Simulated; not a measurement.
Program: an electronic-structure code.

Input:

```yaml
accuracy: low
crystal:
  lattice:
    - [2.481668, 4.536856, 4.790466]
    - [2.481668, -4.536856, 4.790466]
    - [6.97816, 0.0, 0.0]
  atoms:
    - { symbol: "Y", position: [0.55126992, 0.61217751, 0.46072069] }
    - { symbol: Sc, position: [0.8303099, 0.00959334, 0.57291504] }
    - { symbol: Si, position: [0.49258565, 0.06825282, 1.05027061] }
    - { symbol: Si, position: [0.41355397, 0.02134369, 0.52073466] }
    - { symbol: O, position: [0.27472732, 0.6598878, 0.32377115] }
    - { symbol: O, position: [0.90672656, 0.1404683, 0.14629606] }
    - { symbol: O, position: [0.50263784, -0.02540327, 0.29301396] }
    - { symbol: O, position: [0.06101997, 0.50538717, 0.07380229] }
    - { symbol: O, position: [0.78903386, 0.39697967, 0.49932031] }
    - { symbol: O, position: [0.42503646, 0.31247691, 0.98465499] }
    - { symbol: O, position: [0.18148638, 0.05688911, 0.67867726] }
    - { symbol: "Y", position: [0.97580107, -0.08457016, 0.00993599] }
    - { symbol: Sc, position: [0.39115993, 0.57854158, 0.01795964] }
    - { symbol: Si, position: [1.02662395, 0.53084459, 0.48171103] }
    - { symbol: Si, position: [0.90804989, 0.42929264, -0.00354137] }
    - { symbol: O, position: [0.75706346, 0.01703752, 0.8541252] }
    - { symbol: O, position: [0.41395728, 0.75523573, 0.70987178] }
    - { symbol: O, position: [1.0728988, 0.45198787, 0.73205025] }
    - { symbol: O, position: [0.57627434, 0.15234131, 0.51266534] }
    - { symbol: O, position: [0.33819227, 0.98876768, 0.98569714] }
    - { symbol: O, position: [0.86705197, 0.73110417, 0.50971783] }
    - { symbol: O, position: [0.69611889, 0.52223155, -0.00600059] }
basis:
  ecutwfc: 420.0
kpoints:
  mp_grid: { grid: [2, 2, 2] }
hamiltonian:
  xc: pbe
scf:
  occupations: { method: fermi_dirac, width: 0.3 }
  lower_state_search: "off"
  max_iter: 56
md:
  timestep: 1.5
  n_steps: 25
  ensemble: nve
  temperature: 2450.0
  initial_velocities: maxwell_boltzmann
  seed: 168719
  friction: 0.01
  pressure: 10.0
  fix_cell: []
```

Run as:

```bash
$ dft run input.yaml --threads 2 --pin off --max-ram 5120MiB --backend cpu --events-out ev --progress --plain --runs-dir out
```

**Question.** What happens when this is run?

**Answer.** The input was rejected before any iteration.

```
Error: 3 input errors — fix all and re-run
  1. invalid value for `md.friction`: only applies to ensemble: nvt_langevin or npt_langevin — drop it or switch ensemble
  2. invalid value for `md.pressure`: only applies to ensemble: npt_langevin — drop it or switch ensemble
  3. invalid value for `md.fix_cell`: only applies to ensemble: npt_langevin — drop it or switch ensemble
```

Run time: the PBE dynamics run behind this (22 atoms in its input) lasted 0.03 s of wall time on 2 threads of Arm Neoverse N1. The host was shared with other jobs. The program was a development build.
